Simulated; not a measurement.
# Ti4O5: interstitial Cu, part 2 of 3

Aim: put interstitial Cu into a supercell of Ti4O5 (I4/m host), relax it, and see where its spin, its levels and any extra charge sit.

DFT PBE, scalar-relativistic, plane waves, PAW. Earlier steps stand in the parts before.

### Step 4. The neutral defect

Input file input.yaml:

```yaml
crystal:
  lattice:
    - [3.306168, -3.306168, -6.225856]
    - [-3.306168, 3.306168, -6.225856]
    - [6.612336, 6.612336, -4.150571]
  atoms:
    - { symbol: Ti, position: [0.6647957893, 0.0767551366, 0.4157121332] }
    - { symbol: Ti, position: [0.6677398902, 0.065043351, 0.9169277693] }
    - { symbol: Ti, position: [1.0069786278, 0.4005098473, 0.4060363734] }
    - { symbol: Ti, position: [0.999052523, 0.3961419564, 0.9176743513] }
    - { symbol: Ti, position: [0.3235699305, 0.7304625565, 0.4179003775] }
    - { symbol: Ti, position: [0.3339049505, 0.7332824542, 0.9172817942] }
    - { symbol: Ti, position: [1.006348421, 0.7921519766, 0.311454867] }
    - { symbol: Ti, position: [0.996120132, 0.8061140338, 0.8001950053] }
    - { symbol: Ti, position: [0.3150506137, 0.1457912465, 0.3072621896] }
    - { symbol: Ti, position: [0.3303893448, 0.1281017781, 0.8067984402] }
    - { symbol: Ti, position: [0.6667679475, 0.4575549376, 0.3039454814] }
    - { symbol: Ti, position: [0.6539809841, 0.4628504822, 0.8215686969] }
    - { symbol: Ti, position: [0.3348793135, 0.5314029521, 0.1995899314] }
    - { symbol: Ti, position: [0.330215214, 0.5379321378, 0.6887368424] }
    - { symbol: Ti, position: [0.67812537, 0.8716275893, 0.1777069067] }
    - { symbol: Ti, position: [0.663534858, 0.8774036155, 0.695358065] }
    - { symbol: Ti, position: [0.0018749237, 0.2062688604, 0.1905975873] }
    - { symbol: Ti, position: [0.0174021865, 0.185771047, 0.6947237158] }
    - { symbol: Ti, position: [0.6657514306, 0.2681289304, 0.083049532] }
    - { symbol: Ti, position: [0.6665018108, 0.2579815961, 0.5850211978] }
    - { symbol: Ti, position: [-0.0005630865, 0.5979888292, 0.0844816965] }
    - { symbol: Ti, position: [0.0087833682, 0.6030562292, 0.5814317971] }
    - { symbol: Ti, position: [0.3334656782, 0.9370186053, 0.0833951189] }
    - { symbol: Ti, position: [0.3251397421, 0.9346294804, 0.5942329953] }
    - { symbol: O, position: [0.1560569923, 0.7662060875, 0.1086028146] }
    - { symbol: O, position: [0.1445274862, 0.7769229644, 0.6036665805] }
    - { symbol: O, position: [0.4835261806, 0.1013400118, 0.1100921398] }
    - { symbol: O, position: [0.477740256, 0.1098575241, 0.6028572437] }
    - { symbol: O, position: [0.8154558643, 0.4381159597, 0.1035321643] }
    - { symbol: O, position: [0.8334629575, 0.416545451, 0.6146153436], spin: 0.2 }
    - { symbol: O, position: [0.8228404564, 0.0340507774, 0.2110887489] }
    - { symbol: O, position: [0.8257443146, 0.0410101364, 0.706011879] }
    - { symbol: O, position: [0.1600662828, 0.3744998681, 0.1982179692] }
    - { symbol: O, position: [0.1579790548, 0.3692081846, 0.7076404283] }
    - { symbol: O, position: [0.4922614201, 0.7073642478, 0.2091549475] }
    - { symbol: O, position: [0.4856206914, 0.701659342, 0.7143976529], spin: 0.2 }
    - { symbol: O, position: [0.5053392576, 0.2931102879, 0.2934031768] }
    - { symbol: O, position: [0.5097007747, 0.2983483256, 0.7898411652] }
    - { symbol: O, position: [0.8448000782, 0.6325068704, 0.2858159674], spin: 0.2 }
    - { symbol: O, position: [0.8406864773, 0.6269993672, 0.7900914762] }
    - { symbol: O, position: [0.1744338307, 0.9655448673, 0.2923902102] }
    - { symbol: O, position: [0.1730077756, 0.957270677, 0.8035832239] }
    - { symbol: O, position: [0.190271684, 0.5523986298, 0.398580621] }
    - { symbol: O, position: [0.1751437189, 0.5691763051, 0.8904664373] }
    - { symbol: O, position: [0.4991432137, 0.9158247789, 0.385805421], spin: 0.2 }
    - { symbol: O, position: [0.5154760785, 0.8969090268, 0.8963787189] }
    - { symbol: O, position: [0.8531349192, 0.2272214754, 0.3955543102] }
    - { symbol: O, position: [0.8491012613, 0.2332609687, 0.889671139] }
    - { symbol: O, position: [0.4926383701, 0.501711082, 0.0064998387] }
    - { symbol: O, position: [0.5075271293, 0.5017377908, 0.4978590653], spin: 0.2 }
    - { symbol: O, position: [0.83955206, 0.8306450078, -0.005854603] }
    - { symbol: O, position: [0.8292125884, 0.8355208499, 0.5011393721], spin: 0.2 }
    - { symbol: O, position: [0.1670406183, 0.1666619332, -0.0005693578] }
    - { symbol: O, position: [0.1649514327, 0.1665946695, 0.5003245001] }
    - { symbol: Cu, position: [0.6695000541, 0.6689458724, 0.5010087717], spin: 0.2 }
magnetization:
  spin_polarized: true
basis:
  ecutwfc: 420
  fft_grid_basis: typed
kpoints:
  mp_grid: { grid: [2, 2, 1] }
hamiltonian:
  xc: pbe
  pseudopotentials: { kind: paw }
scf:
  occupations: { method: gaussian, width: 0.05 }
output:
  forces: true
  stress: false
  eigenvalues: true
  bader: true
  write_density: true
  volumetric_format: npy
  populations: true
```

On the command line:

```sh
$ dft run input.yaml --threads 8 --pin off --max-ram 16384MiB --backend cpu --events-out ev --progress --plain --runs-dir out
```

The log of the run:

```text
Warning: RAYON_NUM_THREADS=8 ignored (pool sized by the plan → 8); use --threads N
[... 10 set-up lines as earlier in the session ...]
Crystal: 55 atoms, lattice volume = 544.426 Å³
Basis set: ecut = 420 eV, 10611 PW (Γ), exchange–correlation on 108×108×144 points (8 copies of the dense FFT grid, shifted against one another)
Bands: 300, of which v1, the nominal top of the filled ones, is band 244 counted from 1 (243 counted from 0)
[... 2 set-up lines as earlier in the session ...]
Magnetic group: BNS 1.1 (UNI 1), of the structure as read, at distance tolerance 8.2e-5 Å
k-points: 4
[... 7 set-up lines as earlier in the session ...]
Initial density: superposition of atomic densities (chi_scale 0.1, normalization cell, long waves kept (reshape's long-wave potential 0.26 eV rms))
Starting moments: Σ|m| = 1.4 μB on 7 of 55 sites
[... 2 set-up lines as earlier in the session ...]
SCF iter   1: F=—  HF=-83714.462209 eV  |F-HF|=—  |Δ(HF+E_count)|=         —  Δρ=5.67e-2 (↑5.67e-2 ↓5.34e-2)  dr2=9.68e1  dr2_m=1.58e-1  M=0.019 μB ∫|m|=0.252 μB  β_m=0.30  ethr=3.10e-3  ⟨swp⟩=5.0  Hψ=8154  notcnv=0
Mixer restart at iter 1: flushing history
preconditioner: auto → Resta (q_TF=auto, 2.678 Å⁻¹)  ε∞=10.1  [insulator: Δε(μ)=0.083 eV  Ē_g=8.926 eV  σ=0.050 eV  W_gap=0.76  n_scr=186 (ndim 8)  ℏωp=27.0 eV  f_vac=0.000  D(μ)=9.95/eV (n_scr^D=58)  ε∞_Penn≈10.1]
spin=Collinear: Resta preconditioning applied to the charge; magnetization (m = ρ↑ − ρ↓) channel mixes plain (no charge-response kernel on spin).
SCF iter   2: F=—  HF=-83701.386715 eV  |F-HF|=—  |Δ(HF+E_count)|=    1.31e1  Δρ=2.69e-2 (↑2.69e-2 ↓2.59e-2)  dr2=2.28e1  dr2_m=9.03e-2  M=0.014 μB ∫|m|=0.176 μB  β_m=0.31  ethr=3.10e-3  ⟨swp⟩=3.0  Hψ=4660  notcnv=0  defer=354
[... 18 lines left out ...]
SCF iter  21: F=—  HF=-83707.957240 eV  |F-HF|=—  |Δ(HF+E_count)|=   5.39e-7  Δρ=5.14e-6 (↑5.14e-6 ↓5.14e-6)  dr2=1.09e-6  dr2_m=1.96e-10  M=0.000 μB ∫|m|=0.000 μB  β_m=0.45  ethr=9.27e-11  ⟨swp⟩=2.0  Hψ=3346  notcnv=0  defer=366  recentre
SCF iter  22: F=—  HF=-83707.957240 eV  |F-HF|=—  |Δ(HF+E_count)|=   3.68e-8  Δρ=1.78e-6 (↑1.73e-6 ↓1.78e-6)  dr2=1.18e-7  dr2_m=1.53e-10  M=0.000 μB ∫|m|=0.000 μB  β_m=0.45  ethr=9.27e-11  ⟨swp⟩=2.0  Hψ=3077  notcnv=0  defer=366
SCF iter  23: F=-83707.957240 eV  HF=-83707.957240 eV  |F-HF|=4.39e-8  |Δ(HF+E_count)|=   1.50e-8  Δρ=1.25e-6 (↑1.20e-6 ↓1.25e-6)  dr2=5.53e-8  dr2_m=1.19e-10  M=0.000 μB ∫|m|=0.000 μB  ethr=2.05e-11  ⟨swp⟩=14.5  Hψ=12470  notcnv=0
SCF 1 converged in 23 iterations: F = -83707.957240 eV  dr2 = 5.53e-8
WARN: the starting moments were not kept: the SCF closed with an absolute magnetisation of 2.4e-4 μB, where they sum to 1.4 μB in size (7 sites). That is at most 0.1 of that sum. Measured as dr2_m measures the in/out step, that magnetisation stands 3.2e-9 eV from none, at or under the dr2_threshold of 1.0e-7 eV: it is no larger than a step whose dr2_m would equal this threshold. The system may hold no moment; this SCF shows only that its start led to no more than that. To try another start: raise the starting moments (crystal.atoms[].spin, magnetization.per_species, magnetization.initial_magnetization, or on a non-collinear deck that types none of these the spinor_matrix: blocks that start its atoms; where the total moment is fixed, keep their sum and leave initial_magnetization as it is; typed ones take the place of any that the run laid by itself, positive ones on a crystal's lanthanoids without a Hubbard term where scf.initial_density.shell_occupations: [] is typed) or, if the notice of its spin-set hold's release reads "site moments contracting" or "site moments show no strong build", lengthen the hold (scf.mixing.spin_hold: { on: { confirm: 4 } }). Each may lead to a state that holds a moment. A second SCF, from the converged charge density, with the starting moments and any scf.initial_density.shell_occupations laid on it anew, would have followed, and was not run: the deck does not ask for one (magnetization.retry_lost_moments is false, the default). To let it run, set magnetization.retry_lost_moments: true and run the deck again, where that key's refused combinations let it; where memory then withholds it, that run's warning says so.
SCF converged after 23 iterations
Magnetization: 0.0002 μB (243.5001 up, 243.4999 down)
Absolute magnetization: 0.0003 μB (∫|ρ↑−ρ↓|, with the PAW one-centre terms)
Spin contamination: 0.0000 ħ² per cell (⟨S²⟩ above its minimum at these occupations)
Per-site moments (μB) at R_I (Å): [(8.821110241551791e-7, 0.840861596515682), (-1.574935211170995e-6, 0.8386525284846684), (5.479120978226835e-7, 0.8394609905143199), (-3.530305878953482e-6, 0.8291237762742889), (8.337334499063667e-7, 0.83853552783118), (4.893006008910375e-6, 0.8284277563192927), (-1.6764651832485785e-6, 0.8465152216699767), (6.845258835633224e-6, 0.8256919400093847), (6.6287763011334546e-6, 0.8144045512410988), (7.845373002563207e-6, 0.8389702025958351), (3.139191457615917e-5, 0.8384004572142938), (-4.7250271715388967e-7, 0.811155192828487), (-1.8267579194964875e-6, 0.8279338018129262), (-5.788516206686508e-6, 0.8443706554742708), (1.809200936929286e-5, 0.8085711570025346), (1.1324485588631696e-5, 0.840185479867594), (2.1512478755886643e-5, 0.836523756141157), (-1.9675208655600938e-6, 0.8159190967511932), (-3.5423255864181664e-7, 0.8384801771285749), (-3.9405661552432545e-6, 0.8411312601976367), (5.221498154425343e-6, 0.8340584617858698), (-8.502028793938471e-7, 0.8357540771058094), (1.7031159146674295e-6, 0.829929711735542), (5.196212744122225e-7, 0.8389468414409483), (-2.3510650643668e-7, 0.8437357447013057), (-5.7785761493951107e-8, 0.8324327755928405), (-1.1145813921508187e-7, 0.8569202975166526), (1.0510164373155959e-7, 0.840861596515682), (7.071132905856221e-7, 0.8384004572142938), (2.82126553741144e-7, 0.8576376253451317), (1.2955057139066772e-6, 0.8563609042603723), (1.1401830763104629e-7, 0.850596928104477), (4.919712096388906e-7, 0.8512190138765487), (1.290465914691149e-7, 0.8464508883700016), (8.649223371972682e-8, 0.8550174349754347), (1.9546910899194267e-7, 0.859663733667304), (7.33192569969308e-7, 0.8490514500427384), (2.4232792961100333e-7, 0.8570061428481345), (7.90113690613381e-7, 0.8588098109103798), (2.1217065153705843e-8, 0.8569218077970697), (3.291148707270515e-7, 0.8475903882469171), (5.207151576491783e-7, 0.8488963642175031), (-1.449964095272883e-7, 0.8317106048178599), (-2.786674000487802e-7, 0.8471830199764041), (1.3442639390020307e-7, 0.8542964894246934), (4.030063429743285e-8, 0.8401764848625515), (4.2277265600751055e-7, 0.8423791155727233), (3.9776741419776825e-7, 0.857952085632963), (-1.6734257796862374e-8, 0.811155192828487), (3.1241549630041417e-7, 0.8443706554742708), (-2.607785336072582e-7, 0.8085711570025346), (2.061435520574933e-7, 0.8382886106072726), (6.573172255836727e-7, 0.8291237762742889), (-1.9603071961487652e-8, 0.8144045512410988), (4.967119394637328e-7, 0.8382886106072726)]
Free energy (F): -83707.957240 eV
Harris-Foulkes:  -83707.957240 eV  (|F-HF|=4.39e-8)
Internal energy: -83707.936707 eV  (E = F + TS)
E sigma→0 (E₀):  -83707.946973 eV
Entropy (-TS):   -0.020534 eV (-0.373 meV/atom)
Fermi energy:    15.601601 eV
--- Per-component energies (eV) ---
  E_band       = -3276.102745
  E_kinetic    = 12205.218323
  E_local      = -32105.119591  (includes V_loc(G=0)·N_el)
  E_nonlocal   = 2039.264705
  E_hartree    = 13083.245246
  E_xc         = -4681.471037
  E_vxc        = -5922.856433  (∫ρ·V_xc dr)
  E_paw        = -31571.314387  (= ΣΔE_a)
  E_vpaw       = -5659.172029  (= ΣTr[D̂ρ^β])
  E_aug_tail   = 0.076467  (compensation charges beyond the density's cutoff)
  E_ewald      = -42677.836432
  E_smearing   = -0.020534  (= −TS)
  E_closure    = -0.000000  (closes the sum)
  Σ components = -83707.957240   (vs F -83707.957240, Δ=0.00e0)
--- Forces (eV/Å), atoms counted from 1 ---
  atom   1  Ti     0.00019188    -0.00157434    -0.00836975
  atom   2  Ti     0.00838729     0.01103905    -0.03266310
  atom   3  Ti     0.00826776    -0.01080864     0.01929850
  atom   4  Ti    -0.01246781    -0.00824870     0.03173953
  atom   5  Ti     0.00288944     0.00660182     0.00295969
  atom   6  Ti    -0.00488979    -0.01178412    -0.00997243
  atom   7  Ti     0.00151172     0.00591780    -0.01802025
  atom   8  Ti    -0.00383838    -0.01211245     0.01185998
  atom   9  Ti    -0.02137325    -0.00866673    -0.00263217
  atom  10  Ti     0.00783722    -0.00414019     0.00392851
  atom  11  Ti    -0.00470438    -0.00044142     0.00365663
  atom  12  Ti     0.03893533    -0.01111469    -0.00783378
  atom  13  Ti     0.02917854    -0.01163916     0.00247768
  atom  14  Ti    -0.02392510     0.00472717     0.01840707
  atom  15  Ti    -0.01454797     0.02032861     0.00360665
  atom  16  Ti    -0.00955391    -0.00367676    -0.00106976
  atom  17  Ti     0.00964856     0.01094495     0.00189485
  atom  18  Ti    -0.00003331     0.00259250    -0.01598583
  atom  19  Ti    -0.01692700    -0.00220376     0.03061743
  atom  20  Ti     0.00594393    -0.01040114     0.01458813
  atom  21  Ti    -0.01579256     0.01590320     0.00664389
  atom  22  Ti     0.01614368    -0.00011633    -0.01443368
  atom  23  Ti    -0.00292166     0.01186575    -0.03017366
  atom  24  Ti    -0.00311719    -0.00109966    -0.00845808
  atom  25  O     -0.00702084     0.01055618    -0.00361729
  atom  26  O     -0.01675724    -0.01790744    -0.00319030
  atom  27  O      0.01290362    -0.00311517    -0.01647422
  atom  28  O     -0.02099672     0.00235646    -0.01477706
  atom  29  O      0.00041043     0.00569513     0.01765010
  atom  30  O     -0.00006236    -0.01452439    -0.00125317
  atom  31  O     -0.00221655    -0.00142026    -0.01014355
  atom  32  O     -0.00167180    -0.00367247     0.00820347
  atom  33  O      0.00511832    -0.01108047    -0.00394153
  atom  34  O     -0.00038616     0.00629166    -0.00765169
  atom  35  O     -0.00209583     0.00244339     0.00745399
  atom  36  O      0.00039994     0.00278546    -0.00194327
  atom  37  O      0.00922430     0.00004941    -0.00762965
  atom  38  O      0.00461256     0.00403189     0.00925917
  atom  39  O      0.00733145    -0.00257823    -0.00161367
  atom  40  O      0.00429725    -0.00210961    -0.00926709
  atom  41  O      0.00091215    -0.00043821     0.01115974
  atom  42  O     -0.01725145     0.01367491    -0.00033875
  atom  43  O      0.00670495     0.01136296    -0.01377977
  atom  44  O      0.00824374    -0.01060094    -0.00080165
  atom  45  O      0.00027221     0.01516582     0.00056720
  atom  46  O      0.00884815    -0.00492022    -0.01148596
  atom  47  O      0.00670174     0.00190127     0.02665488
  atom  48  O      0.00219186    -0.00038483     0.01958359
  atom  49  O      0.02932215    -0.00689937    -0.00269648
  atom  50  O      0.01106070     0.00341238    -0.00405296
  atom  51  O     -0.03427131     0.01237380    -0.00119595
  atom  52  O     -0.00454567    -0.00172293     0.00861104
  atom  53  O      0.00118485    -0.00421479     0.00008229
  atom  54  O      0.00974823    -0.00176149     0.00049470
  atom  55  Cu    -0.01708480     0.00333678     0.00409256
  max |Σ_I F_I| component: 2.91e-5 eV/Å
--- Band table (eV; the first three rows and the last of 8) ---
[... 4 lines left out ...]
--- Löwdin populations: 55 sites ---
  site symbol       q [e]    m [muB]
     0     Ti     11.1276     0.0000
     1     Ti     11.1412    -0.0000
     2     Ti     11.1641     0.0000
     3     Ti     11.0961    -0.0000
     4     Ti     11.1433     0.0000
     5     Ti     11.1030     0.0000
     6     Ti     11.1209    -0.0000
     7     Ti     11.0713     0.0000
     8     Ti     11.0159     0.0000
     9     Ti     11.0966     0.0000
    10     Ti     11.1145     0.0000
    11     Ti     11.0505    -0.0000
    12     Ti     11.0825    -0.0000
    13     Ti     11.1042    -0.0000
    14     Ti     11.0453     0.0000
    15     Ti     11.1296     0.0000
    16     Ti     11.0956     0.0000
    17     Ti     11.0284    -0.0000
    18     Ti     11.1397    -0.0000
    19     Ti     11.1267    -0.0000
    20     Ti     11.1061     0.0000
    21     Ti     11.1396    -0.0000
    22     Ti     11.0945     0.0000
    23     Ti     11.1702     0.0000
    24      O      6.6667    -0.0000
    25      O      6.6235    -0.0000
    26      O      6.6630    -0.0000
    27      O      6.6369     0.0000
    28      O      6.6368     0.0000
    29      O      6.7573     0.0000
    30      O      6.7333     0.0000
    31      O      6.6841     0.0000
    32      O      6.6663     0.0000
    33      O      6.7058     0.0000
    34      O      6.7294    -0.0000
    35      O      6.7445     0.0000
    36      O      6.6894     0.0000
    37      O      6.7281     0.0000
    38      O      6.7468     0.0000
    39      O      6.7369    -0.0000
    40      O      6.7041     0.0000
    41      O      6.6619     0.0000
    42      O      6.6144    -0.0000
    43      O      6.6761    -0.0000
    44      O      6.7567     0.0000
    45      O      6.6414    -0.0000
    46      O      6.6454     0.0000
    47      O      6.6619     0.0000
    48      O      6.6304    -0.0000
    49      O      6.7066     0.0000
    50      O      6.6307    -0.0000
    51      O      6.7058     0.0000
    52      O      6.6485     0.0000
    53      O      6.6272    -0.0000
    54     Cu     18.2291     0.0000
  spilling = 0.003704 (of n_electrons = 487.000000)
--- Bader charges: 55 sites ---
  site symbol  charge [e]  shift [e]    m [muB]
     0     Ti      1.6263     0.0006     0.0000
     1     Ti      1.5895     0.0005     0.0000
     2     Ti      1.6133     0.0004     0.0000
     3     Ti      1.6691     0.0008     0.0000
     4     Ti      1.6148     0.0006     0.0000
     5     Ti      1.6803     0.0009     0.0000
     6     Ti      1.6343     0.0003     0.0000
     7     Ti      1.7458     0.0010     0.0000
     8     Ti      1.8003     0.0012     0.0000
     9     Ti      1.6899     0.0006     0.0000
    10     Ti      1.6660     0.0005     0.0000
    11     Ti      1.7175     0.0008     0.0000
    12     Ti      1.7324     0.0009     0.0000
    13     Ti      1.6614     0.0004     0.0000
    14     Ti      1.7235     0.0009     0.0000
    15     Ti      1.6442     0.0004     0.0000
    16     Ti      1.6813     0.0006     0.0000
    17     Ti      1.7803     0.0012     0.0000
    18     Ti      1.5938     0.0005     0.0000
    19     Ti      1.6284     0.0006     0.0000
    20     Ti      1.6752     0.0008     0.0000
    21     Ti      1.6179     0.0007     0.0000
    22     Ti      1.6771     0.0008     0.0000
    23     Ti      1.6063     0.0004     0.0000
    24      O     -1.3705     0.0005     0.0000
    25      O     -1.3870     0.0009     0.0000
    26      O     -1.3540     0.0005     0.0000
    27      O     -1.3830     0.0008     0.0000
    28      O     -1.3814     0.0008     0.0000
    29      O     -1.3761     0.0002     0.0000
    30      O     -1.3577     0.0000     0.0000
    31      O     -1.3611     0.0004     0.0000
    32      O     -1.3778     0.0005     0.0000
    33      O     -1.3579     0.0002     0.0000
    34      O     -1.3620     0.0000     0.0000
    35      O     -1.4031     0.0002     0.0000
    36      O     -1.3616     0.0003     0.0000
    37      O     -1.3604     0.0000     0.0000
    38      O     -1.4005     0.0003     0.0000
    39      O     -1.3596     0.0001     0.0000
    40      O     -1.3583     0.0002     0.0000
    41      O     -1.3782     0.0006     0.0000
    42      O     -1.3896     0.0010     0.0000
    43      O     -1.3671     0.0004     0.0000
    44      O     -1.3777     0.0003     0.0000
    45      O     -1.3817     0.0007     0.0000
    46      O     -1.3783     0.0007     0.0000
    47      O     -1.3563     0.0005     0.0000
    48      O     -1.2942     0.0017     0.0000
    49      O     -1.3281     0.0014     0.0000
    50      O     -1.2942     0.0017     0.0000
    51      O     -1.3184     0.0016     0.0000
    52      O     -1.2945     0.0013     0.0000
    53      O     -1.3033     0.0016     0.0000
    54     Cu      0.7047     0.0009     0.0000
  estimated error of the sums over rays = 5.8e-4 e
```

Run time: 2.1 min. Hardware: 8 threads of Arm Neoverse V1, shared host; peak memory 5.1 GiB.

Density of the defect cell less that of the perfect one in a lattice plane of the grid's cell (edges 7.79 and 10.23 Å, at 0.664 of the third edge), which holds Ti and Cu.

Ten even steps from ' ' (-2.89 e/Å³) to '@' (63.84 e/Å³):
```
                                    
                                    
                                    
                                    
                                    
                                    
                                    
                                    
                      ..::          
                      ..@@::        
                        ....        
                                    
                                    
                                    
                                    
                                    
                                    
                                    
                                    
                                    
```
Columns run along the first of these edges and rows up along the second, over one cell in 18 and 20 even steps from the bottom left corner. Atoms in the plane (fractional): Ti at (0.08, 0.42), Ti at (0.07, 0.92), Ti at (0.46, 0.30), Ti at (0.46, 0.82), Ti at (0.87, 0.18), Ti at (0.88, 0.70), Ti at (0.27, 0.08), Ti at (0.26, 0.59), Cu at (0.67, 0.50).

(Continued in part 3 of 3.)
